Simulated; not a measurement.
# C6H11Cl: single points with varied inputs

Aim: run C6H11Cl under a spread of inputs, and see what each costs and gives.

Method: the settings change from run to run; program: unnamed code, Gaussian basis.

### Step 1. The molecule

The structure was relaxed beforehand with PBE0-D4 in a triple-zeta def2 set.

SMILES `ClC1CCCCC1`, 18 atoms, charge 0, spin multiplicity 1.

Atoms are counted from 1 here; the program's logs count them from 0.

Bond lengths: Cl1–C2 1.808 Å, C2–C3 1.518 Å, C2–C7 1.518 Å, C2–H8 1.090 Å, C3–C4 1.522 Å, C3–H9 1.098 Å, C3–H10 1.092 Å, C4–C5 1.523 Å, C4–H11 1.095 Å, C4–H12 1.093 Å, C5–C6 1.523 Å, C5–H13 1.094 Å, C5–H14 1.098 Å, C6–C7 1.522 Å, C6–H15 1.095 Å, C6–H16 1.093 Å, C7–H17 1.098 Å, C7–H18 1.092 Å. Angles: Cl1–C2–C3 109.9°, Cl1–C2–C7 109.9°, Cl1–C2–H8 103.9°, C3–C2–C7 112.0°, C3–C2–H8 110.4°, C7–C2–H8 110.4°, C2–C3–C4 112.6°, C2–C3–H9 106.7°, C2–C3–H10 109.8°, C4–C3–H9 109.4°, C4–C3–H10 111.2°, H9–C3–H10 106.9°, C3–C4–C5 111.3°, C3–C4–H11 109.1°, C3–C4–H12 109.6°, C5–C4–H11 109.5°, C5–C4–H12 110.5°, H11–C4–H12 106.7° and more.

Coordinates:

```csv
atom,x (Å),y (Å),z (Å)
Cl1,-0.6800,-2.4811,0.3317
C2,0.3000,-1.0840,0.9301
C3,1.3014,-0.6641,-0.1306
C4,0.6388,0.0014,-1.3277
C5,-0.2433,1.1650,-0.8955
C6,-1.2780,0.7216,0.1300
C7,-0.6180,0.0571,1.3291
H8,0.8157,-1.4814,1.8045
H9,1.9885,0.0465,0.3474
H10,1.8981,-1.5256,-0.4384
H11,0.0328,-0.7392,-1.8597
H12,1.4061,0.3418,-2.0285
H13,-0.7381,1.6074,-1.7647
H14,0.3845,1.9530,-0.4593
H15,-1.9733,0.0146,-0.3341
H16,-1.8743,1.5743,0.4662
H17,0.0032,0.7924,1.8572
H18,-1.3642,-0.3000,2.0424
```

### Step 2. r2SCAN0/6-31G

This run has charge +1, multiplicity 2, restricted open-shell orbitals, a point charge of 2.00 e beside it, D3(BJ) with three-body dispersion.

File in.yaml:

```yaml
crystal:
  periodic: [false, false, false]
  atoms:
    - {symbol: Cl, position_ang: [-0.679950, -2.481093, 0.331665]}
    - {symbol: C, position_ang: [0.300028, -1.084007, 0.930084]}
    - {symbol: C, position_ang: [1.301389, -0.664082, -0.130584]}
    - {symbol: C, position_ang: [0.638847, 0.001434, -1.327710]}
    - {symbol: C, position_ang: [-0.243276, 1.165049, -0.895491]}
    - {symbol: C, position_ang: [-1.278011, 0.721617, 0.130008]}
    - {symbol: C, position_ang: [-0.618032, 0.057064, 1.329082]}
    - {symbol: H, position_ang: [0.815725, -1.481369, 1.804525]}
    - {symbol: H, position_ang: [1.988511, 0.046542, 0.347388]}
    - {symbol: H, position_ang: [1.898064, -1.525629, -0.438415]}
    - {symbol: H, position_ang: [0.032820, -0.739164, -1.859672]}
    - {symbol: H, position_ang: [1.406108, 0.341814, -2.028523]}
    - {symbol: H, position_ang: [-0.738071, 1.607432, -1.764693]}
    - {symbol: H, position_ang: [0.384460, 1.953045, -0.459345]}
    - {symbol: H, position_ang: [-1.973328, 0.014567, -0.334050]}
    - {symbol: H, position_ang: [-1.874336, 1.574309, 0.466165]}
    - {symbol: H, position_ang: [0.003202, 0.792445, 1.857159]}
    - {symbol: H, position_ang: [-1.364167, -0.299977, 2.042418]}
basis:
  gaussian: {orbitals: 6-31G, point_charges: [{charge: 2.00, position_ang: [4.515, 0.470, 0.194]}]}
total_charge: 1
magnetization: {spin_polarized: false, initial_magnetization: 1}
hamiltonian: {xc: {name: r2SCAN0}, dispersion: d3bjatm}
output: {forces: true}
```

On the command line:

```console
> dft run in.yaml --threads 2 --pin off --events-out ev --progress --plain --max-ram 32768MiB --backend cpu
```

The log of the run:

```text
Functional definition: r2SCAN0
  name "r2SCAN0"
  cite "Bursch, Neugebauer, Ehlert & Grimme, J. Chem. Phys. 156, 134105 (2022) doi:10.1063/5.0086040"
  cite "Furness, Kaplan, Ning, Perdew & Sun, J. Phys. Chem. Lett. 11, 8208 (2020) doi:10.1021/acs.jpclett.0c02405"
  cite "Furness, Kaplan, Ning, Perdew & Sun, J. Phys. Chem. Lett. 11, 9248 (2020) doi:10.1021/acs.jpclett.0c03077"
  parent r2scan
  parameter a = 0.25
  parameter k0 = 0.174
  parameter k1 = 0.065
  parameter a1 = 4.9479
  exchange = (1 - a)*r2scan_x(k0 = k0, k1 = k1, a1 = a1) + a*exact_x
  correlation = r2scan_c
1254 factors; integrals over basis functions are off by at most 1.5e-4 eV
mean field evaluation 1: about -18886.8457 eV, gradient 7.3e1 eV
mean field evaluation 2: about -18887.2985 eV, gradient 7.3e1 eV
mean field evaluation 4: about -18900.3759 eV, gradient 1.8e1 eV
mean field evaluation 8: about -18901.4253 eV, gradient 1.9e0 eV
mean field evaluation 16: about -18901.5397 eV, gradient 1.7e0 eV
mean field evaluation 32: about -18901.5558 eV, gradient 2.9e-5 eV
mean field evaluation 64: about -18901.4592 eV, gradient 1.8e0 eV
mean field evaluation 96: about -18892.2998 eV, gradient 5.7e1 eV
mean field -18901.55579865 eV, -694.6193636658 hartree, gradient 6.3e-6 eV, S^2 0.750000; 10 other end points of the search recorded, 0 dependent functions left out
the calculation of the forces begins
reference -18901.55580549 eV, -694.6193639171 hartree; 32, 31 occupied and 57, 58 virtual orbitals, 1254 factors
Total energy: -18901.72037065 eV, -694.6254115751 hartree
Atom 0 at    -0.679950    -2.481093     0.331665 Å, force    -0.352585    -0.739157    -0.192758 eV/Å
Atom 1 at     0.300028    -1.084007     0.930084 Å, force     0.152772     1.129781    -0.926431 eV/Å
Atom 2 at     1.301389    -0.664082    -0.130584 Å, force     0.151493    -1.053956    -0.105495 eV/Å
Atom 3 at     0.638847     0.001434    -1.327710 Å, force    -0.142731     0.667177    -0.480689 eV/Å
Atom 4 at    -0.243276     1.165049    -0.895491 Å, force    -0.126839    -0.696258     0.525042 eV/Å
Atom 5 at    -1.278011     0.721617     0.130008 Å, force     0.198430     0.819590    -1.067858 eV/Å
Atom 6 at    -0.618032     0.057064     1.329082 Å, force    -0.023309    -0.199093     1.653471 eV/Å
Atom 7 at     0.815725    -1.481369     1.804525 Å, force    -0.153852    -0.300690     0.672895 eV/Å
Atom 8 at     1.988511     0.046542     0.347388 Å, force     0.442894     0.552873     0.424321 eV/Å
Atom 9 at     1.898064    -1.525629    -0.438415 Å, force    -0.047773    -0.204837    -0.198843 eV/Å
Atom 10 at     0.032820    -0.739164    -1.859672 Å, force     0.080669    -0.208797    -0.027112 eV/Å
Atom 11 at     1.406108     0.341814    -2.028523 Å, force    -0.168637    -0.068856    -0.178270 eV/Å
Atom 12 at    -0.738071     1.607432    -1.764693 Å, force     0.020195     0.234565    -0.211077 eV/Å
Atom 13 at     0.384460     1.953045    -0.459345 Å, force    -0.151622     0.371087    -0.063192 eV/Å
Atom 14 at    -1.973328     0.014567    -0.334050 Å, force    -0.126368    -0.475465    -0.046915 eV/Å
Atom 15 at    -1.874336     1.574309     0.466165 Å, force     0.161703    -0.049886     0.154392 eV/Å
Atom 16 at     0.003202     0.792445     1.857159 Å, force    -0.133453    -0.025681     0.061348 eV/Å
Atom 17 at    -1.364167    -0.299977     2.042418 Å, force    -0.004928     0.140375     0.004279 eV/Å
Dipole moment:    -0.763253    -0.151316     0.180007 e Å
```

It took 34 s on 2 threads of AMD EPYC 7R13, shared host.

Largest force 1.666 eV/Å.

### Step 3. PBE0-DH/6-31G

Edit in.yaml of step 2 so:

```diff
@@ -22,6 +22,3 @@
 basis:
-  gaussian: {orbitals: 6-31G, point_charges: [{charge: 2.00, position_ang: [4.515, 0.470, 0.194]}]}
-total_charge: 1
-magnetization: {spin_polarized: false, initial_magnetization: 1}
-hamiltonian: {xc: {name: r2SCAN0}, dispersion: d3bjatm}
-output: {forces: true}
+  gaussian: {orbitals: 6-31G}
+hamiltonian: {xc: {name: PBE0-DH}}
```

Launched as before.

The log of the run:

```text
Functional definition: PBE0-DH
  name "PBE0-DH"
  cite "Brémond & Adamo, J. Chem. Phys. 135, 024106 (2011) doi:10.1063/1.3604569"
  cite "Perdew, Burke & Ernzerhof, Phys. Rev. Lett. 77, 3865 (1996) doi:10.1103/PhysRevLett.77.3865"
  parameter a = 1/2
  parameter c = 1/8
  exchange = (1 - a)*pbe_x + a*exact_x
  correlation = (1 - c)*pbe_c + c*(mp2_os + mp2_ss)
1254 factors; integrals over basis functions are off by at most 1.5e-4 eV
mean field evaluation 1: about -18900.9293 eV, gradient 3.8e1 eV
mean field evaluation 2: about -18901.7406 eV, gradient 3.9e1 eV
mean field evaluation 4: about -18905.3772 eV, gradient 2.4e0 eV
mean field evaluation 8: about -18905.3994 eV, gradient 1.5e-1 eV
mean field evaluation 16: about -18905.3995 eV, gradient 2.8e-5 eV
mean field -18905.39945445 eV, -694.7606154111 hartree, gradient 6.3e-6 eV, S^2 0.000000; 0 other end points of the search recorded, 0 dependent functions left out
11 core orbitals not correlated: weight in the atoms' cores, before any rotation towards them, 1.000 or more for the frozen orbitals, at most 0.000 for the correlated occupied ones
reference -18905.39946688 eV, -694.7606158678 hartree; 21, 21 occupied and 57, 57 virtual orbitals, 1254 factors
second order -19.82160765 eV of doubles, -0.00000000 eV of singles
Total energy: -18907.87716784 eV, -694.8516696986 hartree
```

Wall time 3 s (2 threads of AMD EPYC 7R13, shared host).

### Step 4. MP2/def2-mTZVPP

Edit in.yaml of step 3 so:

```diff
@@ -22,3 +22,5 @@
 basis:
-  gaussian: {orbitals: 6-31G}
-hamiltonian: {xc: {name: PBE0-DH}}
+  gaussian: {orbitals: def2-mTZVPP}
+hamiltonian: {xc: {name: HF}}
+correlation: {method: mp2}
+output: {forces: true}
```

The command is unchanged.

The log of the run:

```text
Functional definition: HF
  name "HF"
  cite "Fock, Z. Phys. 61, 126 (1930) doi:10.1007/BF01340294"
  parent pbe
  exchange = exact_x
  correlation = 0
1826 factors; integrals over basis functions are off by at most 1.2e-3 eV
mean field evaluation 1: about -18858.7464 eV, gradient 3.9e1 eV
mean field evaluation 2: about -18858.7517 eV, gradient 3.9e1 eV
mean field evaluation 4: about -18863.0120 eV, gradient 5.1e0 eV
mean field evaluation 8: about -18863.0906 eV, gradient 2.9e-4 eV
mean field -18863.09060312 eV, -693.2057938027 hartree, gradient 1.3e-6 eV, S^2 0.000000; 0 other end points of the search recorded, 0 dependent functions left out
11 core orbitals not correlated: weight in the atoms' cores, before any rotation towards them, 1.000 or more for the frozen orbitals, at most 0.000 for the correlated occupied ones
reference -18863.09060312 eV, -693.2057938027 hartree; 21, 21 occupied and 164, 164 virtual orbitals, 1826 factors
second order -28.37980390 eV of doubles, -0.00000000 eV of singles
the calculation of the forces begins
Total energy: -18891.47040702 eV, -694.2487323596 hartree
Atom 0 at    -0.679950    -2.481093     0.331665 Å, force    -0.182114    -0.243123    -0.119360 eV/Å
Atom 1 at     0.300028    -1.084007     0.930084 Å, force     0.169916     0.050353     0.198559 eV/Å
Atom 2 at     1.301389    -0.664082    -0.130584 Å, force     0.278148     0.025758     0.055678 eV/Å
Atom 3 at     0.638847     0.001434    -1.327710 Å, force    -0.034776    -0.136073    -0.263976 eV/Å
Atom 4 at    -0.243276     1.165049    -0.895491 Å, force     0.077667     0.278908    -0.035664 eV/Å
Atom 5 at    -1.278011     0.721617     0.130008 Å, force    -0.287288    -0.041202    -0.071948 eV/Å
Atom 6 at    -0.618032     0.057064     1.329082 Å, force     0.015128     0.124578     0.255697 eV/Å
Atom 7 at     0.815725    -1.481369     1.804525 Å, force    -0.020037     0.029510    -0.040928 eV/Å
Atom 8 at     1.988511     0.046542     0.347388 Å, force    -0.067925    -0.031357    -0.035415 eV/Å
Atom 9 at     1.898064    -1.525629    -0.438415 Å, force    -0.047217     0.036163     0.017771 eV/Å
Atom 10 at     0.032820    -0.739164    -1.859672 Å, force     0.035564     0.066397     0.043633 eV/Å
Atom 11 at     1.406108     0.341814    -2.028523 Å, force    -0.038944    -0.009717     0.059675 eV/Å
Atom 12 at    -0.738071     1.607432    -1.764693 Å, force     0.024984    -0.046351     0.055753 eV/Å
Atom 13 at     0.384460     1.953045    -0.459345 Å, force    -0.045084    -0.074971    -0.022244 eV/Å
Atom 14 at    -1.973328     0.014567    -0.334050 Å, force     0.061809     0.056537     0.023674 eV/Å
Atom 15 at    -1.874336     1.574309     0.466165 Å, force     0.054891    -0.044972    -0.011684 eV/Å
Atom 16 at     0.003202     0.792445     1.857159 Å, force    -0.033948    -0.044122    -0.061254 eV/Å
Atom 17 at    -1.364167    -0.299977     2.042418 Å, force     0.039226     0.003685    -0.047966 eV/Å
Dipole moment:     0.213856     0.388196     0.089427 e Å
```

It took 13 s on 2 threads of AMD EPYC 7R13, shared host.

Largest force 0.326 eV/Å, dipole 2.17 D.

### Step 5. B2PLYP/def2-SVPD

Options: charge -1, multiplicity 2, density fitting with cc-pVTZ-jkfit, the search for lower states set to light.

Edit in.yaml of step 4 so:

```diff
@@ -22,5 +22,6 @@
 basis:
-  gaussian: {orbitals: def2-mTZVPP}
-hamiltonian: {xc: {name: HF}}
-correlation: {method: mp2}
-output: {forces: true}
+  gaussian: {orbitals: def2-SVPD, fitting: {mean_field: cc-pVTZ-jkfit}}
+total_charge: -1
+magnetization: {spin_polarized: true, initial_magnetization: 1}
+hamiltonian: {xc: {name: B2PLYP}}
+scf: {lower_state_search: light}
```

The command is unchanged.

The log of the run:

```text
Functional definition: B2PLYP
  name "B2PLYP"
  cite "Grimme, J. Chem. Phys. 124, 034108 (2006) doi:10.1063/1.2148954"
  cite "Becke, Phys. Rev. A 38, 3098 (1988) doi:10.1103/PhysRevA.38.3098"
  cite "Lee, Yang & Parr, Phys. Rev. B 37, 785 (1988) doi:10.1103/PhysRevB.37.785"
  parameter a = 0.53
  parameter c = 0.27
  exchange = (1 - a)*b88_x + a*exact_x
  correlation = (1 - c)*lyp_c + c*(mp2_os + mp2_ss)
925 factors; integrals over basis functions are off by at most 1.6e-1 eV
mean field evaluation 1: about -18891.6211 eV, gradient 2.2e1 eV
mean field evaluation 2: about -18891.6212 eV, gradient 2.2e1 eV
mean field evaluation 4: about -18894.3731 eV, gradient 3.3e0 eV
mean field evaluation 8: about -18894.4470 eV, gradient 1.8e-1 eV
mean field evaluation 16: about -18894.4529 eV, gradient 6.4e-3 eV
mean field evaluation 32: about -18894.3525 eV, gradient 6.1e-1 eV
mean field -18894.45293563 eV, -694.3583382642 hartree, gradient 6.6e-6 eV, S^2 0.750384; 7 other end points of the search recorded, 0 dependent functions left out
11 core orbitals not correlated: weight in the atoms' cores, before any rotation towards them, 1.000 or more for the frozen orbitals, at most 0.000 for the correlated occupied ones
reference -18894.45313141 eV, -694.3583454590 hartree; 22, 21 occupied and 202, 203 virtual orbitals, 925 factors
second order -35.32841299 eV of doubles, -0.00000000 eV of singles
Total energy: -18903.99180292 eV, -694.7088851713 hartree
```

Run time: 40 s. Hardware: 2 threads of AMD EPYC 7R13, shared host.

⟨S²⟩ 0.750.

### Step 6. B3LYP5/6-31G

Options: charge -1, multiplicity 2, finite nuclei, a point charge of 0.50 e beside it.

Edit in.yaml of step 5 so:

```diff
@@ -22,6 +22,6 @@
 basis:
-  gaussian: {orbitals: def2-SVPD, fitting: {mean_field: cc-pVTZ-jkfit}}
+  gaussian: {orbitals: 6-31G, nuclear_model: gaussian, point_charges: [{charge: 0.50, position_ang: [5.371, 0.517, 0.199]}]}
 total_charge: -1
 magnetization: {spin_polarized: true, initial_magnetization: 1}
-hamiltonian: {xc: {name: B2PLYP}}
-scf: {lower_state_search: light}
+hamiltonian: {xc: {name: B3LYP5}}
+output: {forces: true}
```

Launched as before.

The log of the run:

```text
Functional definition: B3LYP5
  name "B3LYP5"
  cite "Stephens, Devlin, Chabalowski & Frisch, J. Phys. Chem. 98, 11623 (1994) doi:10.1021/j100096a001"
  cite "Becke, Phys. Rev. A 38, 3098 (1988) doi:10.1103/PhysRevA.38.3098"
  cite "Lee, Yang & Parr, Phys. Rev. B 37, 785 (1988) doi:10.1103/PhysRevB.37.785"
  cite "Vosko, Wilk & Nusair, Can. J. Phys. 58, 1200 (1980) doi:10.1139/p80-159"
  parameter a0 = 0.2
  parameter ax = 0.72
  parameter ac = 0.81
  exchange = (1 - a0 - ax)*slater_x + ax*b88_x + a0*exact_x
  correlation = (1 - ac)*vwn5_c + ac*lyp_c
1254 factors; integrals over basis functions are off by at most 1.5e-4 eV
mean field evaluation 1: about -18909.8438 eV, gradient 2.8e1 eV
mean field evaluation 2: about -18906.4394 eV, gradient 3.7e1 eV
mean field evaluation 4: about -18913.8171 eV, gradient 3.1e0 eV
mean field evaluation 8: about -18914.2273 eV, gradient 4.0e-1 eV
mean field evaluation 16: about -18914.2288 eV, gradient 4.6e-3 eV
mean field evaluation 32: about -18914.0822 eV, gradient 4.4e-1 eV
mean field -18914.22877368 eV, -695.0850869078 hartree, gradient 9.7e-6 eV, S^2 0.751652; 3 other end points of the search recorded, 0 dependent functions left out
the calculation of the forces begins
reference -18914.22905187 eV, -695.0850971311 hartree; 33, 32 occupied and 56, 57 virtual orbitals, 1254 factors
Total energy: -18914.22905187 eV, -695.0850971311 hartree
Atom 0 at    -0.679950    -2.481093     0.331665 Å, force    -4.428098    -6.790800    -2.411405 eV/Å
Atom 1 at     0.300028    -1.084007     0.930084 Å, force     3.443426     5.714942     1.272804 eV/Å
Atom 2 at     1.301389    -0.664082    -0.130584 Å, force    -1.055162    -0.534911     1.058749 eV/Å
Atom 3 at     0.638847     0.001434    -1.327710 Å, force    -0.163637    -0.309279    -0.128147 eV/Å
Atom 4 at    -0.243276     1.165049    -0.895491 Å, force    -0.226431    -0.091916    -0.225249 eV/Å
Atom 5 at    -1.278011     0.721617     0.130008 Å, force    -0.303230    -0.151717    -0.060664 eV/Å
Atom 6 at    -0.618032     0.057064     1.329082 Å, force     0.837015    -0.756473    -0.075267 eV/Å
Atom 7 at     0.815725    -1.481369     1.804525 Å, force     0.117620    -0.177714     0.241448 eV/Å
Atom 8 at     1.988511     0.046542     0.347388 Å, force     1.357891     1.311385     0.095172 eV/Å
Atom 9 at     1.898064    -1.525629    -0.438415 Å, force     0.156904    -0.259785    -0.125167 eV/Å
Atom 10 at     0.032820    -0.739164    -1.859672 Å, force    -0.031696    -0.121039    -0.070396 eV/Å
Atom 11 at     1.406108     0.341814    -2.028523 Å, force     0.451912     0.338225    -0.327999 eV/Å
Atom 12 at    -0.738071     1.607432    -1.764693 Å, force    -0.118589     0.145129    -0.237309 eV/Å
Atom 13 at     0.384460     1.953045    -0.459345 Å, force     0.440162     0.371233     0.310879 eV/Å
Atom 14 at    -1.973328     0.014567    -0.334050 Å, force    -0.101934    -0.109059    -0.023320 eV/Å
Atom 15 at    -1.874336     1.574309     0.466165 Å, force    -0.171901     0.438743     0.107995 eV/Å
Atom 16 at     0.003202     0.792445     1.857159 Å, force     0.268533     1.089254     0.457109 eV/Å
Atom 17 at    -1.364167    -0.299977     2.042418 Å, force    -0.206211    -0.067685     0.143941 eV/Å
Dipole moment:    -0.199137     0.417000    -0.106558 e Å
```

It took 8 s on 2 threads of AMD EPYC 7R13, shared host.

Largest force 8.458 eV/Å, ⟨S²⟩ 0.752.

### Step 7. PBE0/cc-pVTZ-DK

Set apart from the defaults: multiplicity 3, restricted open-shell orbitals, atoms shaken by 0.15 Å, D4 dispersion.

File in.yaml:

```yaml
crystal:
  periodic: [false, false, false]
  atoms:
    - {symbol: Cl, position_ang: [-0.600453, -2.480302, 0.600559]}
    - {symbol: C, position_ang: [0.373295, -1.114905, 0.838134]}
    - {symbol: C, position_ang: [1.407983, -0.645139, -0.300286]}
    - {symbol: C, position_ang: [0.666847, 0.220451, -1.165276]}
    - {symbol: C, position_ang: [-0.169237, 1.406639, -0.834869]}
    - {symbol: C, position_ang: [-1.455649, 0.694066, 0.127350]}
    - {symbol: C, position_ang: [-0.660951, 0.008084, 1.585764]}
    - {symbol: H, position_ang: [1.066532, -1.531719, 2.083979]}
    - {symbol: H, position_ang: [2.043690, 0.246854, 0.083806]}
    - {symbol: H, position_ang: [1.979906, -1.577483, -0.324221]}
    - {symbol: H, position_ang: [0.093912, -0.908538, -2.083259]}
    - {symbol: H, position_ang: [1.369244, 0.428459, -2.041036]}
    - {symbol: H, position_ang: [-0.619723, 1.440979, -1.636956]}
    - {symbol: H, position_ang: [0.461109, 1.749185, -0.362792]}
    - {symbol: H, position_ang: [-2.031346, 0.244909, -0.209576]}
    - {symbol: H, position_ang: [-2.015176, 1.456594, 0.433599]}
    - {symbol: H, position_ang: [0.065221, 0.879853, 2.021089]}
    - {symbol: H, position_ang: [-1.305856, -0.213069, 1.997560]}
basis:
  gaussian: {orbitals: cc-pVTZ-DK}
magnetization: {spin_polarized: false, initial_magnetization: 2}
hamiltonian: {xc: {name: PBE0}, dispersion: d4}
```

On the command line:

```console
> dft run in.yaml --threads 2 --pin off --events-out ev --progress --plain --max-ram 32768MiB --backend cuda --devices 0, --max-vram 18GiB
```

The log of the run:

```text
Functional definition: PBE0
  name "PBE0"
  cite "Adamo & Barone, J. Chem. Phys. 110, 6158 (1999) doi:10.1063/1.478522"
  cite "Perdew, Burke & Ernzerhof, Phys. Rev. Lett. 77, 3865 (1996) doi:10.1103/PhysRevLett.77.3865"
  parent pbe
  parameter a = 0.25
  parameter kappa = 0.804
  parameter beta = 0.06672455060314922
  exchange = (1 - a)*pbe_x(kappa = kappa, mu = beta*pi^2/3) + a*exact_x
  correlation = pbe_c(beta = beta)
2010 factors; their error is unknown
mean field evaluation 1: about -18909.0383 eV, gradient 9.2e1 eV
mean field evaluation 2: about -18726.3029 eV, gradient 2.2e2 eV
mean field evaluation 4: about -18924.9335 eV, gradient 5.2e1 eV
mean field evaluation 8: about -18935.9096 eV, gradient 2.9e0 eV
mean field evaluation 16: about -18936.1739 eV, gradient 1.5e-1 eV
mean field evaluation 32: about -18909.0851 eV, gradient 9.2e1 eV
mean field evaluation 64: about -18932.4261 eV, gradient 6.7e0 eV
mean field -18936.54814145 eV, -695.9053085451 hartree, gradient 1.0e-5 eV, S^2 2.000000; 2 other end points of the search recorded, 0 dependent functions left out
reference -18936.54817923 eV, -695.9053099332 hartree; 33, 31 occupied and 335, 337 virtual orbitals, 2010 factors
Total energy: -18936.99294645 eV, -695.9216548272 hartree
Relativity: scalar
```

It took 17 s on 1 × H100 (card shared with other runs) with 2 threads of AMD EPYC 7R13, shared host; peak host memory 1.1 GiB.

[end of part 1 of 2]
